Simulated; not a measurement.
# Sc2BC2: further runs on the relaxed cell, part 3 of 4

The task, for Sc2BC2: relax it again with other functionals.

DFT PBE, scalar-relativistic, plane waves, PAW. The steps go on from the part before. Steps at another level of theory say so in their titles or inputs.

### 4 Relaxing with LDA

File input.yaml:

```yaml
crystal:
  lattice:
    - [-1.6676650743, 1.6676650743, 5.339473534]
    - [1.6676650743, -1.6676650743, 5.339473534]
    - [1.6676650743, 1.6676650743, -5.339473534]
  atoms:
    - { symbol: Sc, position: [0.3476992064, 0.3476992064, 0.0] }
    - { symbol: Sc, position: [0.6523007936, 0.6523007936, 0.0] }
    - { symbol: B, position: [0.0, 0.0, 0.0] }
    - { symbol: C, position: [0.138909953, 0.138909953, 0.0] }
    - { symbol: C, position: [0.861090047, 0.861090047, 0.0] }
basis:
  ecutwfc: 420
kpoints:
  mp_grid: { grid: [16, 16, 16] }
hamiltonian:
  xc: lda
scf:
  occupations: { method: gaussian, width: 0.1 }
output:
  forces: true
  stress: true
  eigenvalues: true
relax:
  adjacent_minimum: "off"
  f_tol: 0.005
  max_steps: 50
  cell: { stress_tol: 0.05 }
```

Command:

```console
dft run input.yaml --threads 1 --pin off --max-ram 2560MiB --backend cpu --events-out ev --progress --plain --runs-dir out
```

Standard output:

```text
Warning: RAYON_NUM_THREADS=1 ignored (pool sized by the plan → 1); use --threads N
basis.fft_grid_basis auto: the FFT boxes are laid along the combinations [[1, 0, 1], [0, 1, 1], [0, 0, 1]] of the cell's own vectors, 3.335, 3.335 and 5.837 Å long. The dense box has 24×24×40 points. Along the cell's own vectors, as sized, it would have 40×40×40, 2.78 times as many. Of the 16 symmetry operations that the crystal satisfies within crystal.symmetry.tolerance (time reversal apart; of a slab, those that keep its plane) the dense box along the cell's own vectors carries 16, and the one as laid loses 12 of those. basis.fft_grid_basis: typed keeps the cell's own vectors: state it where this run's energies or levels are differenced outside the engine with another run's, or held beside a run that keeps those vectors.
Engine: dft, x86_64-unknown-linux-gnu
Pseudopotentials: kind: paw
Pseudopotential: Sc, paw, valence charge 11, recommended cutoff 420 eV (normal), Sc.paw
Pseudopotential: B, paw, valence charge 3, recommended cutoff 420 eV (normal), B.paw
Pseudopotential: C, paw, valence charge 4, recommended cutoff 420 eV (normal), C.paw
Functional definition: SPW92
  exchange = slater_x
  correlation = pw_c
Crystal: 5 atoms, lattice volume = 59.399 Å³
Basis set: ecut = 420 eV, 1173 PW (Γ), FFT grids on a1+a3, a2+a3, a3
Bands: 22, of which v1, the nominal top of the filled ones, is band 17 counted from 1 (16 counted from 0)
Symmetry: 16 space group operations
Space group: I4/mmm (ITA 139), of the structure as read, at distance tolerance 3.9e-5 Å
k-points: 349 of 4096
Non-local potential: Sc, projectors of the file, l = 0: 3, l = 1: 2, l = 2: 3, l = 3: 1
Non-local potential: B, projectors of the file, l = 0: 2, l = 1: 2, l = 2: 1
Non-local potential: C, projectors of the file, l = 0: 2, l = 1: 2, l = 2: 1
PAW form: soft (Blöchl's): semilocal exchange-correlation on the pseudo side does not see the compensation charge
PAW frozen core: Sc, regenerated for the run's functional, and the local potential with it (the file was generated under x = pbe(κ = 0.804, μ = 0.2195149727645171), c = pbe(β = 0.06672455060314922))
PAW frozen core: B, regenerated for the run's functional, and the local potential with it (the file was generated under x = pbe(κ = 0.804, μ = 0.2195149727645171), c = pbe(β = 0.06672455060314922))
PAW frozen core: C, regenerated for the run's functional, and the local potential with it (the file was generated under x = pbe(κ = 0.804, μ = 0.2195149727645171), c = pbe(β = 0.06672455060314922))
PAW one-centre angular grid: Sc, 590 points (default); XC on 64 Gauss nodes
PAW one-centre angular grid: B, 110 points (default); XC on 64 Gauss nodes
PAW one-centre angular grid: C, 110 points (default); XC on 64 Gauss nodes
Initial density: superposition of atomic densities (neutral atoms: chi_scale 0, normalization atom), corrected by the library's trained network
Initial wavefunctions: pseudopotential atomic-orbital guess
Functional: x = slater, c = lda
SCF iter   1: F=—  HF=-4816.940492 eV  |F-HF|=—  |Δ(HF+E_count)|=         —  Δρ=8.40e-3  dr2=5.47e-2  ethr=1.77e-3  ⟨swp⟩=4.4  Hψ=29931  notcnv=0
preconditioner: auto → Kerker (q_TF=auto, 2.474 Å⁻¹)  [metal: Δε(μ)=0.004 eV  Ē_g=7.518 eV  σ=0.100 eV  W_gap=0.02  n_scr=12 (ndim 8)  ℏωp=19.9 eV  f_vac=0.000  D(μ)=1.88/eV (n_scr^D=12)]
SCF iter   2: F=—  HF=-4816.928632 eV  |F-HF|=—  |Δ(HF+E_count)|=   1.19e-2  Δρ=3.98e-3  dr2=8.18e-3  ethr=1.66e-4  ⟨swp⟩=1.2  Hψ=10910  notcnv=0
SCF iter   3: F=—  HF=-4816.926591 eV  |F-HF|=—  |Δ(HF+E_count)|=   2.04e-3  Δρ=1.34e-3  dr2=1.16e-3  ethr=2.48e-5  ⟨swp⟩=2.5  Hψ=12417  notcnv=0
SCF iter   4: F=—  HF=-4816.926303 eV  |F-HF|=—  |Δ(HF+E_count)|=   2.88e-4  Δρ=2.85e-4  dr2=4.86e-5  ethr=3.52e-6  ⟨swp⟩=2.3  Hψ=9624  notcnv=0
SCF iter   5: F=—  HF=-4816.926294 eV  |F-HF|=—  |Δ(HF+E_count)|=   8.48e-6  Δρ=8.28e-5  dr2=4.40e-6  ethr=1.47e-7  ⟨swp⟩=2.3  Hψ=9889  notcnv=0
SCF iter   6: F=—  HF=-4816.926294 eV  |F-HF|=—  |Δ(HF+E_count)|=   2.56e-7  Δρ=1.56e-5  dr2=2.19e-7  ethr=1.33e-8  ⟨swp⟩=2.4  Hψ=9996  notcnv=0
SCF iter   7: F=-4816.926294 eV  HF=-4816.926294 eV  |F-HF|=5.49e-9  |Δ(HF+E_count)|=   1.99e-8  Δρ=3.46e-6  dr2=9.33e-9  ethr=3.03e-10  ⟨swp⟩=7.8  Hψ=30211  notcnv=0
SCF 1 converged in 7 iterations: F = -4816.926294 eV  dr2 = 9.33e-9
relax step   1: F+E_penalty+E_count = -4816.92629391 eV  Δ(F+E_penalty+E_count) = +0.000e0 eV  max|allowed force component| = 1.714e-1 eV/Å  Δτ_max = 0.0000 Å  P = -8.514 GPa  Ω = 59.399 Å³  (7 SCF iters, dr2 threshold 1.00e-7 eV, accepted)
Crystal: 5 atoms, lattice volume = 55.409 Å³
Basis set: ecut = 420 eV, 1101 PW (Γ), FFT grids on a1+a3, a2+a3, a3
Initial density: handed on by an earlier stage of this run
Initial wavefunctions: those handed on with the density
iter 1 solved again at ethr=2.80e-4 eV; its pass at ethr=3.10e-3 eV (dr2=9.24e-2 eV) is discarded
SCF iter   1: F=—  HF=-4817.036219 eV  |F-HF|=—  |Δ(HF+E_count)|=         —  Δρ=1.05e-2  dr2=9.32e-2  ethr=2.80e-4  ⟨swp⟩=1.0  Hψ=50249  notcnv=0
preconditioner: auto → Kerker (q_TF=auto, 2.503 Å⁻¹)  [metal: Δε(μ)=0.013 eV  Ē_g=7.979 eV  σ=0.100 eV  W_gap=0.07  n_scr=12 (ndim 8)  ℏωp=20.6 eV  f_vac=0.000  D(μ)=1.80/eV (n_scr^D=12)]
SCF iter   2: F=—  HF=-4817.016544 eV  |F-HF|=—  |Δ(HF+E_count)|=   1.97e-2  Δρ=2.66e-3  dr2=7.69e-3  ethr=2.80e-4  ⟨swp⟩=2.0  Hψ=10913  notcnv=0
SCF iter   3: F=—  HF=-4817.015152 eV  |F-HF|=—  |Δ(HF+E_count)|=   1.39e-3  Δρ=1.34e-3  dr2=2.10e-3  ethr=2.33e-5  ⟨swp⟩=2.0  Hψ=10213  notcnv=0
SCF iter   4: F=—  HF=-4817.014620 eV  |F-HF|=—  |Δ(HF+E_count)|=   5.32e-4  Δρ=2.87e-4  dr2=1.38e-4  ethr=6.35e-6  ⟨swp⟩=2.3  Hψ=10490  notcnv=0
SCF iter   5: F=—  HF=-4817.014592 eV  |F-HF|=—  |Δ(HF+E_count)|=   2.82e-5  Δρ=7.33e-5  dr2=3.58e-6  ethr=4.20e-7  ⟨swp⟩=2.0  Hψ=9866  notcnv=0
SCF iter   6: F=-4817.014591 eV  HF=-4817.014592 eV  |F-HF|=1.16e-7  |Δ(HF+E_count)|=   6.32e-7  Δρ=1.63e-5  dr2=2.14e-7  ethr=1.52e-9  ⟨swp⟩=6.8  Hψ=35727  notcnv=0
SCF 2 converged in 6 iterations: F = -4817.014591 eV  dr2 = 2.14e-7
relax step   2: F+E_penalty+E_count = -4817.01459147 eV  Δ(F+E_penalty+E_count) = -8.830e-2 eV  max|allowed force component| = 1.447e-1 eV/Å  Δτ_max = 0.0149 Å  P = +2.061 GPa  Ω = 55.409 Å³  energy of the carried Pulay correction = +6.576e-3 eV  (6 SCF iters, dr2 threshold 5.00e-7 eV, accepted)
Crystal: 5 atoms, lattice volume = 56.118 Å³
Basis set: ecut = 420 eV, 1141 PW (Γ), FFT grids on a1+a3, a2+a3, a3
iter 1 solved again at ethr=3.76e-5 eV; its pass at ethr=3.10e-3 eV (dr2=1.24e-2 eV) is discarded
SCF iter   1: F=—  HF=-4817.021912 eV  |F-HF|=—  |Δ(HF+E_count)|=         —  Δρ=3.21e-3  dr2=1.22e-2  ethr=3.76e-5  ⟨swp⟩=1.0  Hψ=44681  notcnv=0
preconditioner: auto → Kerker (q_TF=auto, 2.497 Å⁻¹)  [metal: Δε(μ)=0.008 eV  Ē_g=7.810 eV  σ=0.100 eV  W_gap=0.05  n_scr=12 (ndim 8)  ℏωp=20.4 eV  f_vac=0.000  D(μ)=1.79/eV (n_scr^D=12)]
SCF iter   2: F=—  HF=-4817.019717 eV  |F-HF|=—  |Δ(HF+E_count)|=   2.20e-3  Δρ=1.12e-3  dr2=2.38e-3  ethr=3.71e-5  ⟨swp⟩=2.0  Hψ=9203  notcnv=0
SCF iter   3: F=—  HF=-4817.019238 eV  |F-HF|=—  |Δ(HF+E_count)|=   4.79e-4  Δρ=4.77e-4  dr2=4.92e-4  ethr=7.22e-6  ⟨swp⟩=2.0  Hψ=8497  notcnv=0
SCF iter   4: F=—  HF=-4817.019105 eV  |F-HF|=—  |Δ(HF+E_count)|=   1.33e-4  Δρ=1.49e-4  dr2=3.22e-5  ethr=1.49e-6  ⟨swp⟩=2.1  Hψ=9585  notcnv=0
SCF iter   5: F=—  HF=-4817.019096 eV  |F-HF|=—  |Δ(HF+E_count)|=   8.76e-6  Δρ=4.48e-5  dr2=9.68e-7  ethr=9.76e-8  ⟨swp⟩=2.0  Hψ=9938  notcnv=0
SCF iter   6: F=-4817.019096 eV  HF=-4817.019096 eV  |F-HF|=6.69e-9  |Δ(HF+E_count)|=   9.02e-8  Δρ=6.35e-6  dr2=2.21e-8  ethr=1.52e-9  ⟨swp⟩=6.1  Hψ=33420  notcnv=0
SCF 3 converged in 6 iterations: F = -4817.019096 eV  dr2 = 2.21e-8
relax step   3: F+E_penalty+E_count = -4817.01909609 eV  Δ(F+E_penalty+E_count) = -4.505e-3 eV  max|allowed force component| = 1.091e-1 eV/Å  Δτ_max = 0.0099 Å  P = -0.323 GPa  Ω = 56.118 Å³  energy of the carried Pulay correction = +5.374e-3 eV  (6 SCF iters, dr2 threshold 5.00e-7 eV, accepted)
Crystal: 5 atoms, lattice volume = 56.086 Å³
iter 1 solved again at ethr=7.89e-6 eV; its pass at ethr=3.10e-3 eV (dr2=2.60e-3 eV) is discarded
SCF iter   1: F=—  HF=-4817.020276 eV  |F-HF|=—  |Δ(HF+E_count)|=         —  Δρ=1.63e-3  dr2=2.46e-3  ethr=7.89e-6  ⟨swp⟩=1.2  Hψ=39230  notcnv=0
preconditioner: auto → Kerker (q_TF=auto, 2.497 Å⁻¹)  [metal: Δε(μ)=0.008 eV  Ē_g=7.846 eV  σ=0.100 eV  W_gap=0.05  n_scr=12 (ndim 8)  ℏωp=20.4 eV  f_vac=0.000  D(μ)=1.81/eV (n_scr^D=12)]
SCF iter   2: F=—  HF=-4817.019790 eV  |F-HF|=—  |Δ(HF+E_count)|=   4.86e-4  Δρ=7.16e-4  dr2=5.74e-4  ethr=7.47e-6  ⟨swp⟩=2.3  Hψ=9781  notcnv=0
SCF iter   3: F=—  HF=-4817.019646 eV  |F-HF|=—  |Δ(HF+E_count)|=   1.44e-4  Δρ=2.61e-4  dr2=1.28e-4  ethr=1.74e-6  ⟨swp⟩=1.9  Hψ=9288  notcnv=0
SCF iter   4: F=—  HF=-4817.019612 eV  |F-HF|=—  |Δ(HF+E_count)|=   3.43e-5  Δρ=8.09e-5  dr2=7.25e-6  ethr=3.88e-7  ⟨swp⟩=2.2  Hψ=10170  notcnv=0
SCF iter   5: F=-4817.019610 eV  HF=-4817.019610 eV  |F-HF|=4.99e-8  |Δ(HF+E_count)|=   1.68e-6  Δρ=1.92e-5  dr2=1.51e-7  ethr=1.52e-9  ⟨swp⟩=4.3  Hψ=35392  notcnv=0
the search or the solves at the SCF's close seem to have found levels that the self-consistency loop had missed (the run counts 1). By its estimate they hold under 1e-12 electrons; where the run keeps them, the occupations were computed again with them
SCF 4 converged in 5 iterations: F = -4817.019610 eV  dr2 = 1.51e-7
relax step   4: F+E_penalty+E_count = -4817.01960989 eV  Δ(F+E_penalty+E_count) = -5.138e-4 eV  max|allowed force component| = 1.312e-1 eV/Å  Δτ_max = 0.0082 Å  P = +0.299 GPa  Ω = 56.086 Å³  energy of the carried Pulay correction = +5.428e-3 eV  (5 SCF iters, dr2 threshold 5.00e-7 eV, accepted)
Crystal: 5 atoms, lattice volume = 56.109 Å³
iter 1 solved again at ethr=1.47e-6 eV; its pass at ethr=3.10e-3 eV (dr2=4.86e-4 eV) is discarded
SCF iter   1: F=—  HF=-4817.020198 eV  |F-HF|=—  |Δ(HF+E_count)|=         —  Δρ=7.90e-4  dr2=4.96e-4  ethr=1.47e-6  ⟨swp⟩=1.1  Hψ=39054  notcnv=0
preconditioner: auto → Kerker (q_TF=auto, 2.497 Å⁻¹)  [metal: Δε(μ)=0.001 eV  Ē_g=7.824 eV  σ=0.100 eV  W_gap=0.00  n_scr=12 (ndim 8)  ℏωp=20.4 eV  f_vac=0.000  D(μ)=1.79/eV (n_scr^D=12)]
SCF iter   2: F=—  HF=-4817.020078 eV  |F-HF|=—  |Δ(HF+E_count)|=   1.20e-4  Δρ=3.47e-4  dr2=7.51e-5  ethr=1.47e-6  ⟨swp⟩=2.0  Hψ=9573  notcnv=0
SCF iter   3: F=—  HF=-4817.020052 eV  |F-HF|=—  |Δ(HF+E_count)|=   2.61e-5  Δρ=8.89e-5  dr2=6.14e-6  ethr=2.27e-7  ⟨swp⟩=2.0  Hψ=10188  notcnv=0
SCF iter   4: F=—  HF=-4817.020050 eV  |F-HF|=—  |Δ(HF+E_count)|=   1.95e-6  Δρ=2.45e-5  dr2=7.56e-7  ethr=1.86e-8  ⟨swp⟩=2.0  Hψ=10455  notcnv=0
SCF iter   5: F=-4817.020049 eV  HF=-4817.020050 eV  |F-HF|=3.52e-8  |Δ(HF+E_count)|=   1.92e-7  Δρ=5.97e-6  dr2=5.13e-8  ethr=1.52e-9  ⟨swp⟩=5.1  Hψ=30407  notcnv=0
SCF 5 converged in 5 iterations: F = -4817.020049 eV  dr2 = 5.13e-8
relax step   5: F+E_penalty+E_count = -4817.02004946 eV  Δ(F+E_penalty+E_count) = -4.396e-4 eV  max|allowed force component| = 1.109e-3 eV/Å  Δτ_max = 0.0033 Å  P = +0.008 GPa  Ω = 56.109 Å³  energy of the carried Pulay correction = +5.389e-3 eV  (5 SCF iters, dr2 threshold 5.00e-7 eV, accepted)
Initial wavefunctions: pseudopotential atomic-orbital guess (no wavefunctions were taken with the density)
iter 1 solved again at ethr=5.32e-8 eV; its pass at ethr=3.10e-3 eV (dr2=1.75e-5 eV) is discarded
SCF iter   1: F=—  HF=-4817.015839 eV  |F-HF|=—  |Δ(HF+E_count)|=         —  Δρ=2.00e-4  dr2=4.04e-6  ethr=5.32e-8  ⟨swp⟩=3.5  Hψ=50050  notcnv=0
preconditioner: auto → Kerker (q_TF=auto, 2.497 Å⁻¹)  [metal: Δε(μ)=0.002 eV  Ē_g=7.831 eV  σ=0.100 eV  W_gap=0.01  n_scr=12 (ndim 8)  ℏωp=20.4 eV  f_vac=0.000  D(μ)=1.79/eV (n_scr^D=12)]
SCF iter   2: F=—  HF=-4817.015840 eV  |F-HF|=—  |Δ(HF+E_count)|=   8.66e-7  Δρ=1.03e-4  dr2=7.35e-7  ethr=1.22e-8  ⟨swp⟩=2.1  Hψ=9617  notcnv=0
SCF iter   3: F=—  HF=-4817.015841 eV  |F-HF|=—  |Δ(HF+E_count)|=   9.12e-7  Δρ=2.20e-5  dr2=4.60e-8  ethr=2.23e-9  ⟨swp⟩=1.1  Hψ=7897  notcnv=0
SCF iter   4: F=—  HF=-4817.015841 eV  |F-HF|=—  |Δ(HF+E_count)|=   2.43e-8  Δρ=1.43e-6  dr2=1.76e-9  ethr=1.39e-10  ⟨swp⟩=2.1  Hψ=9787  notcnv=0
SCF iter   5: F=—  HF=-4817.015841 eV  |F-HF|=—  |Δ(HF+E_count)|=  2.49e-10  Δρ=3.86e-7  dr2=2.45e-10  ethr=5.33e-12  ⟨swp⟩=2.0  Hψ=10467  notcnv=0
SCF iter   6: F=-4817.015841 eV  HF=-4817.015841 eV  |F-HF|=1.09e-11  |Δ(HF+E_count)|=  5.46e-11  Δρ=9.21e-8  dr2=1.43e-11  ethr=1.00e-12  ⟨swp⟩=5.0  Hψ=27225  notcnv=0
SCF 6 converged in 6 iterations: F = -4817.015841 eV  dr2 = 1.43e-11
relax step   6: F+E_penalty+E_count = -4817.01584073 eV  Δ(F+E_penalty+E_count) = +4.209e-3 eV  max|allowed force component| = 6.502e-4 eV/Å  Δτ_max = 0.0000 Å  P = -0.107 GPa  Ω = 56.109 Å³  stress off target by 1.10e-1 GPa  SCF on the basis re-selected at this cell (its energy is not comparable with the rows above)  (6 SCF iters)
basis re-selected at this cell: Δ(F+E_penalty+E_count) = +4.209e-3 eV, ΔP = -0.115 GPa vs the last step (what re-selecting the basis moved, of the pressure what is left beyond the Pulay correction that the steps carried, after the strain that the cell walked since its last selection, with what the two solves' SCF thresholds leave and, on support functions, any second-order correction that the steps lacked; it is no measure of the basis error at this ecutwfc). This SCF's stress stands 1.10e-1 GPa from its target on what of the cell is left free (relax.cell.stress_tol is 5.00e-2 GPa) and its largest allowed force component is 6.50e-4 eV/Å (relax.f_tol is 5.00e-3 eV/Å): not within both, so this SCF does not close the relaxation
Crystal: 5 atoms, lattice volume = 56.070 Å³
iter 1 solved again at ethr=2.18e-8 eV; its pass at ethr=3.10e-3 eV (dr2=7.21e-6 eV) is discarded
SCF iter   1: F=—  HF=-4817.015920 eV  |F-HF|=—  |Δ(HF+E_count)|=         —  Δρ=9.53e-5  dr2=7.02e-6  ethr=2.18e-8  ⟨swp⟩=2.3  Hψ=43739  notcnv=0
preconditioner: auto → Kerker (q_TF=auto, 2.498 Å⁻¹)  [metal: Δε(μ)=0.002 eV  Ē_g=7.835 eV  σ=0.100 eV  W_gap=0.01  n_scr=12 (ndim 8)  ℏωp=20.4 eV  f_vac=0.000  D(μ)=1.79/eV (n_scr^D=12)]
SCF iter   2: F=—  HF=-4817.015918 eV  |F-HF|=—  |Δ(HF+E_count)|=   1.54e-6  Δρ=2.71e-5  dr2=4.47e-7  ethr=2.13e-8  ⟨swp⟩=2.0  Hψ=10360  notcnv=0
SCF iter   3: F=—  HF=-4817.015918 eV  |F-HF|=—  |Δ(HF+E_count)|=   8.26e-8  Δρ=1.26e-5  dr2=8.30e-8  ethr=9.14e-11  ⟨swp⟩=5.9  Hψ=31027  notcnv=0
SCF iter   4: F=-4817.015918 eV  HF=-4817.015918 eV  |F-HF|=7.88e-10  |Δ(HF+E_count)|=   1.64e-8  Δρ=2.30e-6  dr2=3.18e-9  ethr=9.14e-11  ⟨swp⟩=4.9  Hψ=29500  notcnv=0
SCF 7 converged in 4 iterations: F = -4817.015918 eV  dr2 = 3.18e-9
relax step   7: F+E_penalty+E_count = -4817.01591833 eV  Δ(F+E_penalty+E_count) = -7.760e-5 eV  max|allowed force component| = 6.783e-4 eV/Å  Δτ_max = 0.0003 Å  P = +0.000 GPa  Ω = 56.070 Å³  energy of the carried Pulay correction = +6.476e-5 eV  (4 SCF iters, dr2 threshold 3.02e-8 eV, accepted)
iter 1 solved again at ethr=5.16e-8 eV; its pass at ethr=3.10e-3 eV (dr2=1.70e-5 eV) is discarded
SCF iter   1: F=—  HF=-4817.015850 eV  |F-HF|=—  |Δ(HF+E_count)|=         —  Δρ=3.77e-6  dr2=3.81e-9  ethr=5.16e-8  ⟨swp⟩=3.5  Hψ=50065  notcnv=0
SCF iter   2: F=—  HF=-4817.015851 eV  |F-HF|=—  |Δ(HF+E_count)|=   6.04e-7  Δρ=2.21e-6  dr2=1.75e-9  ethr=1.15e-11  ⟨swp⟩=2.9  Hψ=14449  notcnv=0
SCF iter   3: F=—  HF=-4817.015851 eV  |F-HF|=—  |Δ(HF+E_count)|=  5.09e-11  Δρ=3.76e-7  dr2=8.13e-11  ethr=5.29e-12  ⟨swp⟩=2.1  Hψ=9181  notcnv=0
SCF iter   4: F=-4817.015851 eV  HF=-4817.015851 eV  |F-HF|=5.46e-12  |Δ(HF+E_count)|=  1.82e-11  Δρ=1.24e-7  dr2=8.86e-12  ethr=1.00e-12  ⟨swp⟩=5.0  Hψ=26835  notcnv=0
SCF 8 converged in 4 iterations: F = -4817.015851 eV  dr2 = 8.86e-12
relax step   8: F+E_penalty+E_count = -4817.01585067 eV  Δ(F+E_penalty+E_count) = +6.766e-5 eV  max|allowed force component| = 6.437e-4 eV/Å  Δτ_max = 0.0000 Å  P = -0.001 GPa  Ω = 56.070 Å³  stress off target by 2.80e-3 GPa  SCF on the basis re-selected at this cell (its energy is not comparable with the rows above)  (4 SCF iters)
basis re-selected at this cell: Δ(F+E_penalty+E_count) = +6.766e-5 eV, ΔP = -0.001 GPa vs the last step (what re-selecting the basis moved, of the pressure what is left beyond the Pulay correction that the steps carried, after the strain that the cell walked since its last selection, with what the two solves' SCF thresholds leave and, on support functions, any second-order correction that the steps lacked; it is no measure of the basis error at this ecutwfc). This SCF's stress stands 2.80e-3 GPa from its target on what of the cell is left free (relax.cell.stress_tol is 5.00e-2 GPa) and its largest allowed force component is 6.44e-4 eV/Å (relax.f_tol is 5.00e-3 eV/Å): within both
SCF converged after 4 iterations
Free energy (F): -4817.015851 eV
Harris-Foulkes:  -4817.015851 eV  (|F-HF|=5.46e-12)
Internal energy: -4817.006888 eV  (E = F + TS)
E sigma→0 (E₀):  -4817.011369 eV
Entropy (-TS):   -0.008963 eV (-1.793 meV/atom)
Fermi energy:    11.584610 eV
--- Per-component energies (eV) ---
  E_band       = -218.795867
  E_kinetic    = 757.120704
  E_local      = -1671.684120  (includes V_loc(G=0)·N_el)
  E_nonlocal   = 238.520765
  E_hartree    = 563.901783
  E_xc         = -338.297373
  E_vxc        = -419.889821  (∫ρ·V_xc dr)
  E_paw        = -2074.896014  (= ΣΔE_a)
  E_vpaw       = -250.666922  (= ΣTr[D̂ρ^β])
  E_aug_tail   = 0.000030  (compensation charges beyond the density's cutoff)
  E_ewald      = -2292.454008
  E_core_change = 0.781345  (= ΣΔE_core)
  E_smearing   = -0.008963  (= −TS)
  E_closure    = 0.000000  (closes the sum)
  Σ components = -4817.015851   (vs F -4817.015851, Δ=0.00e0)
--- Forces (eV/Å), atoms counted from 1 ---
  atom   1  Sc     0.00000000    -0.00000000    -0.00064369
  atom   2  Sc     0.00000000    -0.00000000     0.00064369
  atom   3  B      0.00000000     0.00000000     0.00000000
  atom   4  C      0.00000000    -0.00000000     0.00018378
  atom   5  C      0.00000000    -0.00000000    -0.00018378
  max |Σ_I F_I| component: 1.04e-17 eV/Å
--- Stress (GPa, compression-positive) ---
        0.000646       0.000000       0.000000
        0.000000       0.000646       0.000000
       -0.000000       0.000000      -0.002804
  P = ⅓ Tr σ = -0.0005 GPa (-0.005 kbar)
--- Band table (eV; the first three rows and the last of 349) ---
  k-point 0: bands = ["-36.4688", "-36.3678", "-15.7310", "-15.3216", "-15.3216", "-15.2768", "-15.1872", "-15.1872", "-1.3124", "0.5255", "5.9131", "8.5804", "9.6529", "9.6529", "11.5241", "11.6410", "11.6410", "12.0034", "12.5825", "14.5211", "14.5211", "14.6689"]
  k-point 1: bands = ["-36.4653", "-36.3675", "-15.7264", "-15.3554", "-15.3319", "-15.2494", "-15.2027", "-15.1945", "-1.2311", "0.5861", "5.9343", "8.5705", "9.3579", "9.4193", "10.8573", "11.2170", "12.0441", "12.4375", "12.9019", "14.4441", "14.6276", "14.7043"]
  k-point 2: bands = ["-36.4554", "-36.3668", "-15.7135", "-15.4025", "-15.3613", "-15.2450", "-15.2202", "-15.2153", "-1.0067", "0.7470", "6.0053", "8.5523", "8.6946", "8.9260", "10.2855", "10.3596", "12.0217", "13.3682", "13.6114", "14.2394", "14.9508", "14.9729"]
  k-point 348: bands = ["-36.4522", "-36.3846", "-15.5706", "-15.4459", "-15.3381", "-15.3381", "-15.1703", "-15.1703", "-0.8683", "0.0126", "6.4406", "7.2686", "9.8329", "9.8329", "11.1673", "12.0138", "12.0138", "12.9331", "12.9331", "13.1592", "14.6786", "14.7780"]
--- Relaxed structure (6 steps of the walk, 6 accepted, 2 SCFs on fresh bases) ---
  F+E_penalty+E_count = -4817.01585067 eV   max|allowed force component| = 6.437e-4 eV/Å   (the final SCF, on the basis selected at the relaxed cell)
  cell:  # Å, volume = 56.0699 Å³
    - [-1.6335686304740646, 1.6335686304740646, 5.25285294036339]
    - [1.6335686304740646, -1.6335686304740646, 5.25285294036339]
    - [1.6335686304740646, 1.6335686304740646, -5.25285294036339]
  atoms:
    - { symbol: Sc, position: [0.34897284321845884, 0.34897284321845884, 1.5121437261497013e-34] }
    - { symbol: Sc, position: [0.6510271567815412, 0.6510271567815412, 1.3181307634985233e-34] }
    - { symbol: B, position: [-6.903840543412485e-20, -6.903840543412489e-20, -1.1548661503243642e-35] }
    - { symbol: C, position: [0.14000859230712254, 0.14000859230712254, -1.7599001398181975e-34] }
    - { symbol: C, position: [0.8599914076928774, 0.8599914076928774, -1.761589197317581e-34] }
```

Run time: 2.2 min. Hardware: 1 thread of Intel Xeon Platinum 8488C (Sapphire Rapids), shared host; peak memory 0.76 GiB.

The steps of the relaxation:

```csv
step,energy from step 1 (eV/cell),largest force component (eV/Å),pressure (GPa),volume (Å³)
1,0.0000,0.1714,-8.51,59.40
2,-0.0883,0.1447,2.06,55.41
3,-0.0928,0.1091,-0.32,56.12
4,-0.0933,0.1312,0.30,56.09
5,-0.0938,0.0011,0.01,56.11
6,-0.0895,0.0006,-0.11,56.11
7,-0.0896,0.0007,0.00,56.07
8,-0.0896,0.0006,0.00,56.07
```

Step 1 is the start. Steps 6, 8 each repeat the geometry before them on a plane-wave basis chosen anew, so the energy can jump there without any move.

Lengths and angles in the start's conventional setting:

|  | before | after | change |
| --- | --- | --- | --- |
| a (Å) | 3.335 | 3.267 | -2.0 % |
| b (Å) | 3.335 | 3.267 | -2.0 % |
| c (Å) | 10.679 | 10.506 | -1.6 % |
| volume (Å³/atom) | 11.88 | 11.21 | -5.6 % |
| shortest distance (Å) | 1.483 | 1.471 | -0.8 % |
| space group (0.01 Å) | I4/mmm | I4/mmm | same |

Forces and stress were held to the start's 16 operations: a distortion of lower symmetry was not tested.

(Continued in part 4 of 4.)
